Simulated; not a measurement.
**GeSbTe3: relaxation and set-up runs**

The task: find the equilibrium structure of GeSbTe3, then run the references that a scan would need.

Method: DFT PBE, scalar-relativistic, plane waves, PAW.

**1. Starting point**

The structure is trigonal, space group R3m (No. 160). Conventional cell: a = 4.207 Å, b = 4.207 Å, c = 29.614 Å, α = 90.00°, β = 90.00°, γ = 120.00°. Ge (site symmetry 3m) has 6 Te at 2.86 to 3.14 Å in its first shell of neighbours. Around Sb (site symmetry 3m) lie 6 Te at 3.04 to 3.12 Å. Around Te (site symmetry 3m) lie 3 Sb at 3.12 Å and 3 Ge at 3.14 Å. Te (site symmetry 3m) is surrounded by 3 Sb at 3.04 Å. Te (site symmetry 3m) is surrounded by 3 Ge at 2.86 Å.

Structure file:

```
CELL_PARAMETERS angstrom
2.10348 1.21444 9.87146
-2.10348 1.21444 9.87146
0.00000 -2.42889 9.87146
ATOMIC_POSITIONS crystal
Ge 0.59782 0.59782 0.59782
Sb 0.39770 0.39770 0.39770
Te 0.99836 0.99836 0.99836
Te 0.79258 0.79258 0.79258
Te 0.21354 0.21354 0.21354
```

The structure comes from the Materials Project (structure only).

**2. A first look at the start**

input.yaml reads:

```yaml
crystal:
  lattice:
    - [2.1034800504, 1.2144447733, 9.8714625907]
    - [-2.1034800504, 1.2144447733, 9.8714625907]
    - [0.0, -2.4288895466, 9.8714625907]
  atoms:
    - { symbol: Ge, position: [0.597823, 0.597823, 0.597823] }
    - { symbol: Sb, position: [0.3977, 0.3977, 0.3977] }
    - { symbol: Te, position: [0.99836, 0.99836, 0.99836] }
    - { symbol: Te, position: [0.792575, 0.792575, 0.792575] }
    - { symbol: Te, position: [0.213543, 0.213543, 0.213543] }
basis:
  ecutwfc: 420
kpoints:
  mp_grid: { grid: [6, 6, 6] }
hamiltonian:
  xc: pbe
  pseudopotentials: { kind: paw, paw: { folder: soft_1 } }
scf:
  occupations: { method: gaussian, width: 0.1 }
output:
  forces: true
  stress: true
  eigenvalues: true
```

Command:

```
dft run input.yaml --threads 2 --pin off --max-ram 4096MiB --backend cpu --events-out ev --progress --plain --runs-dir out
```

Log, cut to the lines that bear on the results:

```text
[...]
SCF converged after 10 iterations
Free energy (F): -31720.062781 eV
[...]
E sigma→0 (E₀):  -31720.056088 eV
Entropy (-TS):   -0.013387 eV (-2.677 meV/atom)
Fermi energy:    8.938182 eV
[...]
--- Forces (eV/Å), atoms counted from 1 ---
  atom   1  Ge     0.00000000    -0.00000000     0.05602885
  atom   2  Sb     0.00000000     0.00000000     0.01172792
  atom   3  Te     0.00000000     0.00000000    -0.08590904
  atom   4  Te     0.00000000    -0.00000000    -0.06552925
  atom   5  Te     0.00000000     0.00000000     0.08369325
[...]
--- Stress (GPa, compression-positive) ---
        0.038943       0.000000      -0.000000
        0.000000       0.038943       0.000000
        0.000000      -0.000000       0.117793
  P = ⅓ Tr σ = 0.0652 GPa (0.652 kbar)
--- Band table (eV; the first three rows and the last of 32) ---
[...]
```

Run time: 22 s. Hardware: 2 threads of Arm Neoverse N1, shared host; peak memory 0.47 GiB.

Read-out: pressure 0.1 GPa, largest force 0.09 eV/Å, gap on this mesh none (metal). The gap decides the next run's mesh: 12×12×12 points.

(Part 1 of 3 ends here.)
